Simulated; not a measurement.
**Hf2S: a Hf vacancy**

Aim: put a Hf vacancy into a supercell of Hf2S (P6_3/mmc host), relax it, and see where its spin, its levels and any extra charge sit.

Method: DFT PBE, scalar-relativistic, plane waves, PAW.

2 further runs of the same task are left out: 2 that didn't finish.

### 1 The structure to begin with

Symmetry: P6_3/mmc, No. 194, hexagonal system. The conventional cell has a = 3.374 Å, b = 3.374 Å, c = 11.717 Å, α = 90.00°, β = 90.00°, γ = 120.00°. Hf (site symmetry 3m) is surrounded by 3 S at 2.62 Å. S (site symmetry -6m2) is surrounded by 6 Hf at 2.62 Å.

Coordinates:

```xyz
54
Lattice="10.1228 0.0000 0.0000 -5.0614 8.7666 0.0000 0.0000 0.0000 11.7174" Properties=species:S:1:pos:R:3 pbc="T T T"
Hf    1.6871    0.9741   10.5435
Hf    0.0000    3.8963   10.5435
Hf   -1.6871    6.8185   10.5435
Hf    5.0614    0.9741   10.5435
Hf    3.3743    3.8963   10.5435
Hf    1.6871    6.8185   10.5435
Hf    8.4357    0.9741   10.5435
Hf    6.7486    3.8963   10.5435
Hf    5.0614    6.8185   10.5435
Hf    0.0000    1.9481    4.6848
Hf   -1.6871    4.8703    4.6848
Hf   -3.3743    7.7926    4.6848
Hf    3.3743    1.9481    4.6848
Hf    1.6871    4.8703    4.6848
Hf    0.0000    7.7926    4.6848
Hf    6.7486    1.9481    4.6848
Hf    5.0614    4.8703    4.6848
Hf    3.3743    7.7926    4.6848
Hf    1.6871    0.9741    7.0326
Hf    0.0000    3.8963    7.0326
Hf   -1.6871    6.8185    7.0326
Hf    5.0614    0.9741    7.0326
Hf    3.3743    3.8963    7.0326
Hf    1.6871    6.8185    7.0326
Hf    8.4357    0.9741    7.0326
Hf    6.7486    3.8963    7.0326
Hf    5.0614    6.8185    7.0326
Hf    0.0000    1.9481    1.1739
Hf   -1.6871    4.8703    1.1739
Hf   -3.3743    7.7926    1.1739
Hf    3.3743    1.9481    1.1739
Hf    1.6871    4.8703    1.1739
Hf    0.0000    7.7926    1.1739
Hf    6.7486    1.9481    1.1739
Hf    5.0614    4.8703    1.1739
Hf    3.3743    7.7926    1.1739
S     0.0000    0.0000    8.7881
S    -1.6871    2.9222    8.7881
S    -3.3743    5.8444    8.7881
S     3.3743    0.0000    8.7881
S     1.6871    2.9222    8.7881
S     0.0000    5.8444    8.7881
S     6.7486    0.0000    8.7881
S     5.0614    2.9222    8.7881
S     3.3743    5.8444    8.7881
S     0.0000    0.0000    2.9294
S    -1.6871    2.9222    2.9294
S    -3.3743    5.8444    2.9294
S     3.3743    0.0000    2.9294
S     1.6871    2.9222    2.9294
S     0.0000    5.8444    2.9294
S     6.7486    0.0000    2.9294
S     5.0614    2.9222    2.9294
S     3.3743    5.8444    2.9294
```

The runs take a perfect supercell of 54 atoms; the defect goes to fractional position (0.222, 0.111, 0.900).

### 2 The perfect supercell

The input, input.yaml:

```yaml
crystal:
  lattice:
    - [10.122821, 0.0, 0.0]
    - [-5.061411, 8.76662, 0.0]
    - [0.0, 0.0, 11.717407]
  atoms:
    - { symbol: Hf, position: [0.222222, 0.111111, 0.899812] }
    - { symbol: Hf, position: [0.222222, 0.444444, 0.899812] }
    - { symbol: Hf, position: [0.222222, 0.777778, 0.899812] }
    - { symbol: Hf, position: [0.555556, 0.111111, 0.899812] }
    - { symbol: Hf, position: [0.555556, 0.444444, 0.899812] }
    - { symbol: Hf, position: [0.555556, 0.777778, 0.899812] }
    - { symbol: Hf, position: [0.888889, 0.111111, 0.899812] }
    - { symbol: Hf, position: [0.888889, 0.444444, 0.899812] }
    - { symbol: Hf, position: [0.888889, 0.777778, 0.899812] }
    - { symbol: Hf, position: [0.111111, 0.222222, 0.399812] }
    - { symbol: Hf, position: [0.111111, 0.555556, 0.399812] }
    - { symbol: Hf, position: [0.111111, 0.888889, 0.399812] }
    - { symbol: Hf, position: [0.444444, 0.222222, 0.399812] }
    - { symbol: Hf, position: [0.444444, 0.555556, 0.399812] }
    - { symbol: Hf, position: [0.444444, 0.888889, 0.399812] }
    - { symbol: Hf, position: [0.777778, 0.222222, 0.399812] }
    - { symbol: Hf, position: [0.777778, 0.555556, 0.399812] }
    - { symbol: Hf, position: [0.777778, 0.888889, 0.399812] }
    - { symbol: Hf, position: [0.222222, 0.111111, 0.600188] }
    - { symbol: Hf, position: [0.222222, 0.444444, 0.600188] }
    - { symbol: Hf, position: [0.222222, 0.777778, 0.600188] }
    - { symbol: Hf, position: [0.555556, 0.111111, 0.600188] }
    - { symbol: Hf, position: [0.555556, 0.444444, 0.600188] }
    - { symbol: Hf, position: [0.555556, 0.777778, 0.600188] }
    - { symbol: Hf, position: [0.888889, 0.111111, 0.600188] }
    - { symbol: Hf, position: [0.888889, 0.444444, 0.600188] }
    - { symbol: Hf, position: [0.888889, 0.777778, 0.600188] }
    - { symbol: Hf, position: [0.111111, 0.222222, 0.100188] }
    - { symbol: Hf, position: [0.111111, 0.555556, 0.100188] }
    - { symbol: Hf, position: [0.111111, 0.888889, 0.100188] }
    - { symbol: Hf, position: [0.444444, 0.222222, 0.100188] }
    - { symbol: Hf, position: [0.444444, 0.555556, 0.100188] }
    - { symbol: Hf, position: [0.444444, 0.888889, 0.100188] }
    - { symbol: Hf, position: [0.777778, 0.222222, 0.100188] }
    - { symbol: Hf, position: [0.777778, 0.555556, 0.100188] }
    - { symbol: Hf, position: [0.777778, 0.888889, 0.100188] }
    - { symbol: S, position: [0.0, 0.0, 0.75] }
    - { symbol: S, position: [0.0, 0.333333, 0.75] }
    - { symbol: S, position: [0.0, 0.666667, 0.75] }
    - { symbol: S, position: [0.333333, 0.0, 0.75] }
    - { symbol: S, position: [0.333333, 0.333333, 0.75] }
    - { symbol: S, position: [0.333333, 0.666667, 0.75] }
    - { symbol: S, position: [0.666667, 0.0, 0.75] }
    - { symbol: S, position: [0.666667, 0.333333, 0.75] }
    - { symbol: S, position: [0.666667, 0.666667, 0.75] }
    - { symbol: S, position: [0.0, 0.0, 0.25] }
    - { symbol: S, position: [0.0, 0.333333, 0.25] }
    - { symbol: S, position: [0.0, 0.666667, 0.25] }
    - { symbol: S, position: [0.333333, 0.0, 0.25] }
    - { symbol: S, position: [0.333333, 0.333333, 0.25] }
    - { symbol: S, position: [0.333333, 0.666667, 0.25] }
    - { symbol: S, position: [0.666667, 0.0, 0.25] }
    - { symbol: S, position: [0.666667, 0.333333, 0.25] }
    - { symbol: S, position: [0.666667, 0.666667, 0.25] }
basis:
  ecutwfc: 420
  fft_grid_basis: typed
kpoints:
  mp_grid: { grid: [3, 3, 1] }
hamiltonian:
  xc: pbe
  pseudopotentials: { kind: paw }
scf:
  occupations: { method: gaussian, width: 0.05 }
output:
  forces: true
  stress: false
  eigenvalues: true
  bader: false
  write_density: true
  volumetric_format: npy
```

Launch:

```sh
dft run input.yaml --threads 8 --pin off --max-ram 16384MiB --backend cpu --events-out ev --progress --plain --runs-dir out
```

Standard output, cut to the lines that bear on the results:

```text
Warning: the atoms were moved onto the symmetric positions of the space group found under crystal.symmetry.tolerance 1.0e-5 (fractional; no operation is sought that the atoms, as they stand in a round, miss by more than twice it, and no atom is moved by as much as it), and the run uses [...]
Warning: RAYON_NUM_THREADS=8 ignored (pool sized by the plan → 8); use --threads N
[...]
Pseudopotentials: kind: paw
Pseudopotential: Hf, paw, valence charge 26, recommended cutoff 420 eV (normal), Hf.paw
Pseudopotential: S, paw, valence charge 6, recommended cutoff 420 eV (normal), S.paw
Functional definition: PBE
[...]
Crystal: 54 atoms, lattice volume = 1039.837 Å³
Basis set: ecut = 420 eV, 20271 PW (Γ), exchange–correlation on 144×144×160 points (8 copies of the dense FFT grid, shifted against one another)
Bands: 627, of which v1, the nominal top of the filled ones, is band 522 counted from 1 (521 counted from 0)
Symmetry: 216 space group operations
Space group: P63/mmc (ITA 194), of the structure as read, at distance tolerance 1.0e-4 Å
k-points: 3 of 9
[...]
SCF iter   1: F=—  HF=-582260.359381 eV  |F-HF|=—  |Δ(HF+E_count)|=         —  Δρ=5.12e-3  dr2=4.45e-1  ethr=1.77e-3  ⟨swp⟩=6.0  Hψ=6286  notcnv=0  defer=23
[...]
SCF iter   8: F=-582260.281811 eV  HF=-582260.281811 eV  |F-HF|=8.15e-10  |Δ(HF+E_count)|=   1.10e-7  Δρ=8.12e-7  dr2=6.14e-9  ethr=9.58e-12  ⟨swp⟩=9.3  Hψ=7454  notcnv=0
[...]
SCF converged after 8 iterations
Free energy (F): -582260.281811 eV
[...]
E sigma→0 (E₀):  -582260.271573 eV
Entropy (-TS):   -0.020476 eV (-0.379 meV/atom)
Fermi energy:    18.498430 eV
[...]
--- Forces (eV/Å), atoms counted from 1 ---
  atom   1  Hf     0.00000000    -0.00000000     0.07336381
  atom   2  Hf     0.00000000    -0.00000000     0.07336381
  atom   3  Hf    -0.00000000    -0.00000000     0.07336381
  atom   4  Hf    -0.00000000    -0.00000000     0.07336381
  atom   5  Hf     0.00000000    -0.00000000     0.07336381
  atom   6  Hf    -0.00000000    -0.00000000     0.07336381
  atom   7  Hf     0.00000000    -0.00000000     0.07336381
  atom   8  Hf     0.00000000    -0.00000000     0.07336381
[...]
--- Band table (eV) ---
[...]
```

It took 36 s on 8 threads of Intel Xeon Platinum 8259CL at 2.50GHz (Skylake/Cascade Lake), shared host; peak memory 7.4 GiB.

### 3 Relaxing the defect cell

Atoms within 3.2 Å of the site are nudged at random by about 0.03 Å, and the nearest get small starting moments, so that symmetry and spin can break.

input.yaml, as its differences from that of step 2:

```diff
@@ -6,3 +6,2 @@
   atoms:
-    - { symbol: Hf, position: [0.222222, 0.111111, 0.899812] }
     - { symbol: Hf, position: [0.222222, 0.444444, 0.899812] }
@@ -33,6 +32,6 @@
     - { symbol: Hf, position: [0.888889, 0.777778, 0.600188] }
-    - { symbol: Hf, position: [0.111111, 0.222222, 0.100188] }
+    - { symbol: Hf, position: [0.1054424386, 0.2198080299, 0.0985247492], spin: 0.5 }
     - { symbol: Hf, position: [0.111111, 0.555556, 0.100188] }
-    - { symbol: Hf, position: [0.111111, 0.888889, 0.100188] }
-    - { symbol: Hf, position: [0.444444, 0.222222, 0.100188] }
+    - { symbol: Hf, position: [0.1114817052, 0.8875453604, 0.1003330148], spin: 0.5 }
+    - { symbol: Hf, position: [0.4438547536, 0.2285883761, 0.0984539063], spin: 0.5 }
     - { symbol: Hf, position: [0.444444, 0.555556, 0.100188] }
@@ -42,7 +41,7 @@
     - { symbol: Hf, position: [0.777778, 0.888889, 0.100188] }
-    - { symbol: S, position: [0.0, 0.0, 0.75] }
+    - { symbol: S, position: [-0.0011836549, -0.0002341679, 0.7495394159], spin: 0.5 }
     - { symbol: S, position: [0.0, 0.333333, 0.75] }
     - { symbol: S, position: [0.0, 0.666667, 0.75] }
-    - { symbol: S, position: [0.333333, 0.0, 0.75] }
-    - { symbol: S, position: [0.333333, 0.333333, 0.75] }
+    - { symbol: S, position: [0.333340696, 0.0012360568, 0.7497707199], spin: 0.5 }
+    - { symbol: S, position: [0.338415653, 0.3351354701, 0.750090223], spin: 0.5 }
     - { symbol: S, position: [0.333333, 0.666667, 0.75] }
@@ -60,2 +59,4 @@
     - { symbol: S, position: [0.666667, 0.666667, 0.25] }
+magnetization:
+  spin_polarized: true
 basis:
@@ -73,5 +74,10 @@
   stress: false
-  eigenvalues: true
+  eigenvalues: false
   bader: false
-  write_density: true
+  write_density: false
   volumetric_format: npy
+  populations: true
+relax:
+  adjacent_minimum: "off"
+  max_steps: 30
+  f_tol: 0.05
```

Launch:

```sh
dft run input.yaml --threads 8 --pin off --max-ram 16384MiB --backend cpu --events-out ev --progress --plain --runs-dir out
```

Standard output:

```text
settings of this run that can trade accuracy for cost: output.eigenvalues: false. Do not mix this run's numbers with those of runs without the same settings; the input reference describes each key
Warning: RAYON_NUM_THREADS=8 ignored (pool sized by the plan → 8); use --threads N
Engine: dft, x86_64-unknown-linux-gnu
[... 4 set-up lines as earlier in the session ...]
  parameter kappa = 0.804
  parameter beta = 0.06672455060314922
  exchange = pbe_x(kappa = kappa, mu = beta*pi^2/3)
  correlation = pbe_c(beta = beta)
Crystal: 53 atoms, lattice volume = 1039.837 Å³
Basis set: ecut = 420 eV, 20271 PW (Γ), exchange–correlation on 144×144×160 points (8 copies of the dense FFT grid, shifted against one another)
Bands: 613, of which v1, the nominal top of the filled ones, is band 509 counted from 1 (508 counted from 0)
Symmetry: 1 space group operations
Space group: P1 (ITA 1), of the structure as read, at distance tolerance 1.0e-4 Å
Magnetic group: BNS 1.1 (UNI 1), of the structure as read, at distance tolerance 1.0e-4 Å
k-points: 5 of 9 (time reversal used)
Non-local potential: Hf, projectors of the file, l = 0: 3, l = 1: 2, l = 2: 2, l = 3: 3
Non-local potential: S, projectors of the file, l = 0: 2, l = 1: 2, l = 2: 2
PAW form: soft (Blöchl's): semilocal exchange-correlation on the pseudo side does not see the compensation charge
PAW one-centre angular grid: Hf, 590 points (default); XC on 64 Gauss nodes
PAW one-centre angular grid: S, 110 points (default); XC on 64 Gauss nodes
Initial density: superposition of atomic densities (chi_scale 0.1, normalization cell, long waves kept (reshape's long-wave potential 0.16 eV rms))
Starting moments: Σ|m| = 3 μB on 6 of 53 sites
Initial wavefunctions: pseudopotential atomic-orbital guess
Functional: x = pbe(κ = 0.804, μ = 0.2195149727645171), c = pbe(β = 0.06672455060314922)
SCF iter   1: F=—  HF=-566587.778961 eV  |F-HF|=—  |Δ(HF+E_count)|=         —  Δρ=3.57e-2 (↑3.57e-2 ↓3.41e-2)  dr2=2.60e2  dr2_m=1.04e-1  M=0.678 μB ∫|m|=1.705 μB  β_m=0.30  ethr=3.10e-3  ⟨swp⟩=5.2  Hψ=17215  notcnv=0  defer=420
Mixer restart at iter 1: flushing history
preconditioner: auto → Kerker (q_TF=auto, 2.719 Å⁻¹)  [metal: Δε(μ)=0.024 eV  Ē_g=16.928 eV  σ=0.050 eV  W_gap=0.26  n_scr=364 (ndim 8)  ℏωp=35.5 eV  f_vac=0.006  D(μ)=19.92/eV (n_scr^D=108)]
spin=Collinear: Kerker preconditioning applied to the charge; magnetization (m = ρ↑ − ρ↓) channel mixes plain (no charge-response kernel on spin).
SCF iter   2: F=—  HF=-566569.772624 eV  |F-HF|=—  |Δ(HF+E_count)|=    1.80e1  Δρ=2.68e-2 (↑2.68e-2 ↓2.57e-2)  dr2=1.62e2  dr2_m=6.58e-2  M=0.329 μB ∫|m|=1.445 μB  β_m=0.65  ethr=3.10e-3  ⟨swp⟩=2.2  Hψ=7328  notcnv=0  defer=882
SCF iter   3: F=—  HF=-566538.695035 eV  |F-HF|=—  |Δ(HF+E_count)|=    3.11e1  Δρ=8.31e-3 (↑8.28e-3 ↓8.31e-3)  dr2=1.32e1  dr2_m=2.28e-3  M=0.032 μB ∫|m|=0.427 μB  β_m=0.74  ethr=3.10e-3  ⟨swp⟩=4.1  Hψ=10877  notcnv=0  defer=882
SCF iter   4: F=—  HF=-566536.914373 eV  |F-HF|=—  |Δ(HF+E_count)|=    1.78e0  Δρ=5.00e-3 (↑5.00e-3 ↓4.92e-3)  dr2=1.55e0  dr2_m=1.29e-3  M=-0.012 μB ∫|m|=0.199 μB  β_m=0.64  ethr=1.30e-3  ⟨swp⟩=3.2  Hψ=9921  notcnv=0  defer=935
SCF iter   5: F=—  HF=-566535.948344 eV  |F-HF|=—  |Δ(HF+E_count)|=   9.66e-1  Δρ=2.51e-3 (↑2.51e-3 ↓2.44e-3)  dr2=4.19e-1  dr2_m=7.26e-4  M=-0.003 μB ∫|m|=0.133 μB  β_m=0.74  ethr=1.52e-4  ⟨swp⟩=2.8  Hψ=11334  notcnv=0  defer=935
SCF iter   6: F=—  HF=-566535.900225 eV  |F-HF|=—  |Δ(HF+E_count)|=   4.81e-2  Δρ=8.12e-4 (↑8.09e-4 ↓8.12e-4)  dr2=8.51e-2  dr2_m=4.44e-5  M=0.017 μB ∫|m|=0.065 μB  β_m=0.87  ethr=4.12e-5  ⟨swp⟩=2.0  Hψ=9925  notcnv=0  defer=935
SCF iter   7: F=—  HF=-566535.902579 eV  |F-HF|=—  |Δ(HF+E_count)|=         —  Δρ=3.38e-4 (↑3.35e-4 ↓3.38e-4)  dr2=1.50e-2  dr2_m=9.28e-6  M=0.020 μB ∫|m|=0.034 μB  β_m=0.87  ethr=8.36e-6  ⟨swp⟩=2.0  Hψ=9812  notcnv=0  defer=935
[... 122 lines left out ...]
    - { symbol: Hf, position: [0.888850512271433, 0.7792528964131029, 0.6002823331806609] }
    - { symbol: Hf, position: [0.11439171971896675, 0.2189810224403233, 0.09922593947542992] }
    - { symbol: Hf, position: [0.1102755756865472, 0.5552597120039182, 0.09840071521484878] }
    - { symbol: Hf, position: [0.11435906091467235, 0.8956769347130716, 0.09918151261965115] }
    - { symbol: Hf, position: [0.43771843108802283, 0.2190145714492081, 0.09915930846333508] }
    - { symbol: Hf, position: [0.4427485534560976, 0.5523483570452036, 0.10041201581187989] }
    - { symbol: Hf, position: [0.4427951012323604, 0.890689471871781, 0.1003955317284221] }
    - { symbol: Hf, position: [0.7781790210771009, 0.22313608758559794, 0.09839966889842475] }
    - { symbol: Hf, position: [0.7781093604972178, 0.5552774465301217, 0.09840023262556218] }
    - { symbol: Hf, position: [0.7810197321306347, 0.8906028684715687, 0.1004115713260499] }
    - { symbol: S, position: [0.0006353474403958884, 0.0004302783941588059, 0.7475184404897747] }
    - { symbol: S, position: [0.0005169703901735101, 0.33285591817543964, 0.7501678506865394] }
    - { symbol: S, position: [0.0005685160117323007, 0.6679403812917417, 0.7501610674441923] }
    - { symbol: S, position: [0.332960248133731, 0.0004146011720309079, 0.7475397007505118] }
    - { symbol: S, position: [0.33295014477062657, 0.33277257256220133, 0.7475111309918216] }
    - { symbol: S, position: [0.33326796339345455, 0.6667504803114497, 0.7506825445987846] }
    - { symbol: S, position: [0.6666300736346149, 8.857608544439884e-5, 0.7506967486535779] }
    - { symbol: S, position: [0.6654596073826684, 0.3328645609213582, 0.7501590456478784] }
    - { symbol: S, position: [0.6666154136491551, 0.6667685319994372, 0.7506396334183596] }
    - { symbol: S, position: [0.0015377328372526537, 0.000903749020643945, 0.2513366047727751] }
    - { symbol: S, position: [0.00033899836330203437, 0.3330953484640065, 0.24866824402848994] }
    - { symbol: S, position: [0.0003369220442075993, 0.6675339288203392, 0.24860744540080398] }
    - { symbol: S, position: [0.33252219200527094, 0.000890145185819671, 0.2513036247960225] }
    - { symbol: S, position: [0.3325422871939181, 0.3318614692029961, 0.2513444598367118] }
    - { symbol: S, position: [0.33229341815622904, 0.6662929294586863, 0.24968355122451455] }
    - { symbol: S, position: [0.667188847811761, 0.0011373204221122736, 0.24969434189406595] }
    - { symbol: S, position: [0.6658746248284586, 0.33304379591895666, 0.24858999517429237] }
    - { symbol: S, position: [0.6671380881524209, 0.6662428104291697, 0.2497217416892743] }
--- Löwdin populations: 53 sites ---
  site symbol       q [e]    m [muB]
     0     Hf     25.7714     0.0000
     1     Hf     25.7714    -0.0000
     2     Hf     25.7715    -0.0000
     3     Hf     25.7715    -0.0000
     4     Hf     25.7667    -0.0000
     5     Hf     25.7714     0.0000
     6     Hf     25.7922     0.0000
     7     Hf     25.7714    -0.0000
     8     Hf     25.7907     0.0000
     9     Hf     25.7900     0.0000
    10     Hf     25.7907     0.0000
    11     Hf     25.7907     0.0000
    12     Hf     25.7939     0.0000
    13     Hf     25.7939    -0.0000
    14     Hf     25.7900    -0.0000
    15     Hf     25.7900     0.0000
    16     Hf     25.7940    -0.0000
    17     Hf     25.7500    -0.0000
    18     Hf     25.7765     0.0000
    19     Hf     25.7765    -0.0000
    20     Hf     25.7765    -0.0000
    21     Hf     25.7765     0.0000
    22     Hf     25.7809     0.0000
    23     Hf     25.7765     0.0000
    24     Hf     25.8021     0.0000
    25     Hf     25.7765    -0.0000
    26     Hf     25.7804     0.0000
    27     Hf     25.7803     0.0000
    28     Hf     25.7802    -0.0000
    29     Hf     25.7803    -0.0000
    30     Hf     25.8197     0.0000
    31     Hf     25.8196     0.0000
    32     Hf     25.7804    -0.0000
    33     Hf     25.7803    -0.0000
    34     Hf     25.8197    -0.0000
    35      S      6.2049     0.0000
    36      S      6.1663    -0.0000
    37      S      6.1663     0.0000
    38      S      6.2049    -0.0000
    39      S      6.2048    -0.0000
    40      S      6.1722     0.0000
    41      S      6.1723     0.0000
    42      S      6.1663     0.0000
    43      S      6.1721    -0.0000
    44      S      6.1456    -0.0000
    45      S      6.1798    -0.0000
    46      S      6.1798    -0.0000
    47      S      6.1457    -0.0000
    48      S      6.1457    -0.0000
    49      S      6.1701     0.0000
    50      S      6.1700     0.0000
    51      S      6.1798    -0.0000
    52      S      6.1700    -0.0000
  spilling = 0.004360 (of n_electrons = 1018.000000)
settings of this run that can trade accuracy for cost: output.eigenvalues: false. Do not mix this run's numbers with those of runs without the same settings; the input reference describes each key
```

Wall time 24 min (8 threads of Intel Xeon Platinum 8259CL at 2.50GHz (Skylake/Cascade Lake), shared host); peak memory 8.2 GiB.

```tsv
step	energy from step 1 (eV)	largest force component (eV/Å)
1	0.000	0.718
2	0.258	1.234
3	-0.198	0.082
4	-0.202	0.012
```

(Part 1 of 2 ends here.)
